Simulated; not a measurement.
# AsF₂+ (triplet): one geometry, many settings

Aim: run AsF₂+ (triplet) at one geometry under a spread of methods and options, and see what each costs and gives.

Program: an electronic-structure code, Gaussian basis. Level of theory: the settings change from run to run. These are calculated values, not measurements.

21 further runs of the same task are left out: 7 that didn't finish, 14 set aside as unsound or not needed.

## 1. The system

The geometry is a PBE0/def2-TZVP stationary point (not a proven minimum) of the parent state, kept for this charge and spin. No spin-orbit coupling is included. The filled d shell of As may be among the frozen orbitals whatever the setting's name suggests; the logs give the count.

3 atoms, charge 1, spin multiplicity 3.

Atoms are counted from 1 here; the program's logs count them from 0.

Bond lengths: As1–F2 1.730 Å, As1–F3 1.730 Å. Angles: F2–As1–F3 96.5°.

## 2. CISD/aug-cc-pVDZ

File in.yaml:

```yaml
crystal:
  periodic: [false, false, false]
  atoms:
    - {symbol: As, position_ang: [0.000000, -0.387542, 0.000000]}
    - {symbol: F, position_ang: [0.000000, 0.764150, -1.290593]}
    - {symbol: F, position_ang: [0.000000, 0.764150, 1.290593]}
basis:
  gaussian: {orbitals: aug-cc-pVDZ}
total_charge: 1
magnetization: {spin_polarized: false, initial_magnetization: 2}
hamiltonian: {pseudopotentials: {relativity: none}}
correlation: {active_space: {ras: {orbitals: [8, 2, 56], electrons: 18, max_holes: 2, max_particles: 2}, fixed_orbitals: true}}
accuracy: high
```

The run is started by

```bash
> dft run in.yaml --threads 1 --pin off --events-out ev --progress --plain --max-ram 2393MiB
```

Output:

```text
Functional definition: HF
  name "HF"
  cite "Fock, Z. Phys. 61, 126 (1930) doi:10.1007/BF01340294"
  parent pbe
  exchange = exact_x
  correlation = 0
1603 factors; integrals over basis functions are off by at most 4.5e-9 eV
mean field evaluation 1: about -66186.9324 eV, gradient 6.3e1 eV
mean field evaluation 2: about -66186.9591 eV, gradient 6.3e1 eV
mean field evaluation 4: about -66195.2081 eV, gradient 4.8e0 eV
mean field evaluation 8: about -66195.4309 eV, gradient 8.5e-1 eV
mean field evaluation 16: about -66195.4415 eV, gradient 1.9e-8 eV
mean field evaluation 32: about -66192.7547 eV, gradient 5.4e-1 eV
mean field evaluation 64: about -66192.8656 eV, gradient 1.4e0 eV
mean field evaluation 96: about -66194.2544 eV, gradient 1.4e-1 eV
mean field evaluation 128: about -66195.3391 eV, gradient 1.8e0 eV
mean field -66195.44146938 eV, -2432.6376051180 hartree, gradient 1.9e-8 eV, S^2 2.000000; 7 other end points of the search recorded, 0 dependent functions left out
reference -66195.44146938 eV, -2432.6376051180 hartree; 26, 24 occupied and 56, 58 virtual orbitals, 1603 factors
state -66207.83996411 eV, -2433.0932413952 hartree
Total energy: -66207.83996411 eV, -2433.0932413952 hartree
```

It took 55 s on 1 thread of Arm Neoverse V2, shared host; peak memory 0.41 GiB.

From the report: 426,776 determinants.

## 3. BCCD on UHF/cc-pVDZ

File in.yaml:

```yaml
crystal:
  periodic: [false, false, false]
  atoms:
    - {symbol: As, position_ang: [0.000000, -0.387542, 0.000000]}
    - {symbol: F, position_ang: [0.000000, 0.764150, -1.290593]}
    - {symbol: F, position_ang: [0.000000, 0.764150, 1.290593]}
basis:
  gaussian: {orbitals: cc-pVDZ}
total_charge: 1
magnetization: {spin_polarized: true, initial_magnetization: 2}
correlation: {method: bccd, electrons: outside_noble_gas}
accuracy: high
output: {forces: true}
```

Launched as before.

Output (excerpt; [...] marks lines left out):

```text
Functional definition: HF
  name "HF"
  cite "Fock, Z. Phys. 61, 126 (1930) doi:10.1007/BF01340294"
  parent pbe
[...]
1078 factors; integrals over basis functions are off by at most 4.5e-9 eV
[...]
mean field -66194.82741634 eV, -2432.6150390849 hartree, gradient 3.5e-8 eV, S^2 2.043731; 7 other end points of the search recorded, 0 dependent functions left out
determinant -66194.82741634 eV, -2432.6150390849 hartree, with singles and doubles -66207.39530725 eV, -2433.0769005571 hartree
determinant -66193.01678261 eV, -2432.5484995227 hartree, with singles and doubles -66205.63408631 eV, -2433.0121768813 hartree
determinant -66192.51581248 eV, -2432.5300892099 hartree, with singles and doubles -66205.43133243 eV, -2433.0047258138 hartree
16 core orbitals not correlated: weight in the atoms' cores, before any rotation towards them, 0.997 or more for the frozen orbitals, at most 0.002 for the correlated occupied ones
reference -66194.82741634 eV, -2432.6150390849 hartree; 10, 8 occupied and 29, 31 virtual orbitals, 1078 factors
second order -12.24869498 eV of doubles, -0.00000000 eV of singles
cycle   1  -12.48757100 eV  change    8.0e-2 eV  update   1.9e-2
[...]
cycle  25  -12.49980044 eV  change    2.1e-9 eV  update   1.9e-9
[...]
Total energy: -66207.32721677 eV, -2433.0743982782 hartree
Atom 0 at     0.000000    -0.387542     0.000000 Å, force     0.000000     1.381424    -0.000000 eV/Å
Atom 1 at     0.000000     0.764150    -1.290593 Å, force    -0.000000    -0.690712    -0.455732 eV/Å
Atom 2 at     0.000000     0.764150     1.290593 Å, force    -0.000000    -0.690712     0.455732 eV/Å
Dipole moment:    -0.000000    -0.684967     0.000000 e Å
```

Run time: 33 s. Hardware: 1 thread of Arm Neoverse V2, shared host; peak memory 0.35 GiB.

From the report: ⟨S²⟩ of the determinant 2.044 (pure triplet: 2.00); correlation -12.4998 eV; largest double amplitude 0.04.

## 4. CCSDT/STO-3G

File in.yaml:

```yaml
crystal:
  periodic: [false, false, false]
  atoms:
    - {symbol: As, position_ang: [0.000000, -0.387542, 0.000000]}
    - {symbol: F, position_ang: [0.000000, 0.764150, -1.290593]}
    - {symbol: F, position_ang: [0.000000, 0.764150, 1.290593]}
basis:
  gaussian: {orbitals: STO-3G}
total_charge: 1
magnetization: {spin_polarized: false, initial_magnetization: 2}
hamiltonian: {xc: {name: PBE0}}
correlation: {method: ccsdt, electrons: valence}
```

Same command.

Output (excerpt; [...] marks lines left out):

```text
Functional definition: PBE0
  name "PBE0"
  cite "Adamo & Barone, J. Chem. Phys. 110, 6158 (1999) doi:10.1063/1.478522"
  cite "Perdew, Burke & Ernzerhof, Phys. Rev. Lett. 77, 3865 (1996) doi:10.1103/PhysRevLett.77.3865"
  parent pbe
[...]
402 factors; integrals over basis functions are off by at most 5.4e-8 eV
[...]
mean field -65488.35001964 eV, -2406.6524736238 hartree, gradient 1.3e-6 eV, S^2 2.000000; 6 other end points of the search recorded, 0 dependent functions left out
[...]
11 core orbitals not correlated: weight in the atoms' cores, before any rotation towards them, 1.000 or more for the frozen orbitals, at most 0.000 for the correlated occupied ones
reference -65443.15783393 eV, -2404.9916914312 hartree; 15, 13 occupied and 2, 4 virtual orbitals, 402 factors
second order -3.23068354 eV of doubles, -0.71041963 eV of singles
cycle   1  -3.25478619 eV  change   -1.8e-1 eV  update   9.8e-2
[...]
cycle  18  -4.06931529 eV  change   -6.5e-7 eV  update   1.0e-6
WARN: these amplitudes may be one of several solutions (largest doubles amplitude 0.10, level shift 5.41 eV)
Total energy: -65447.22714921 eV, -2405.1412360097 hartree
```

Wall time 6.5 s (1 thread of Arm Neoverse V2, shared host).

From the report: correlation -4.0693 eV; T1 0.016; largest double amplitude 0.10. The orbitals are Kohn-Sham ones, so correlation energy and T1 don't compare with those on Hartree-Fock orbitals. The report flags that the cluster equations may have other roots.

## 5. CASSCF(4,7)/cc-pVDZ

Edit in.yaml of step 4 so:

```diff
@@ -7,6 +7,5 @@
 basis:
-  gaussian: {orbitals: STO-3G}
+  gaussian: {orbitals: cc-pVDZ}
 total_charge: 1
 magnetization: {spin_polarized: false, initial_magnetization: 2}
-hamiltonian: {xc: {name: PBE0}}
-correlation: {method: ccsdt, electrons: valence}
+correlation: {active_space: {window: {electrons: 4, orbitals: 7}}}
```

The command is unchanged.

Output (excerpt; [...] marks lines left out):

```text
Functional definition: HF
  name "HF"
  cite "Fock, Z. Phys. 61, 126 (1930) doi:10.1007/BF01340294"
  parent pbe
[...]
588 factors; integrals over basis functions are off by at most 5.8e-4 eV
[...]
mean field -66194.59443007 eV, -2432.6064769974 hartree, gradient 3.1e-6 eV, S^2 2.000000; 7 other end points of the search recorded, 0 dependent functions left out
reference -66194.59443007 eV, -2432.6064769974 hartree; 26, 24 occupied and 29, 31 virtual orbitals, 588 factors
state -66195.70092565 eV, -2432.6471399600 hartree
Total energy: -66195.70092565 eV, -2432.6471399600 hartree
```

Wall time 19 s (1 thread of Arm Neoverse V2, shared host).

From the report: 441 determinants; active occupations 1.95, 1.00, 1.00, 0.04, 0.01, 0.00, 0.00.

## 6. The runs in one table

Where basis and cores are those of an earlier UCCSDT(Q)/cc-pVDZ run (-66207.8121 eV), and the state is the same kind, the miss against it is given. † marks a result that the program doubts.

```tsv
level	correlated	functions	energy (eV)	from UCCSDT(Q) (meV)	time
CISD/aug-cc-pVDZ	outside noble gas	82	-66207.8400		55 s
BCCD on UHF/cc-pVDZ	outside noble gas	55	-66207.3272	484.9	33 s
CCSDT/STO-3G (on PBE0 orbitals) †	valence	28	-65447.2271		6.5 s
CASSCF(4,7)/cc-pVDZ		55	-66195.7009	12111.2	19 s
```

## 7. What came out

| quantity | value |
| --- | --- |
| runs | 4 |
| quickest | CCSDT/STO-3G (on PBE0 orbitals) †, 6.5 s |
| slowest | CISD/aug-cc-pVDZ, 55 s |

In words: Total energies in different bases, with other cores or another treatment of relativity can't be set against each other. CISD/aug-cc-pVDZ took 8 times as long as CCSDT/STO-3G (on PBE0 orbitals) †; the jobs differ in more than the method. Hartree-Fock, CASSCF and CASCI lack dynamic correlation by design.
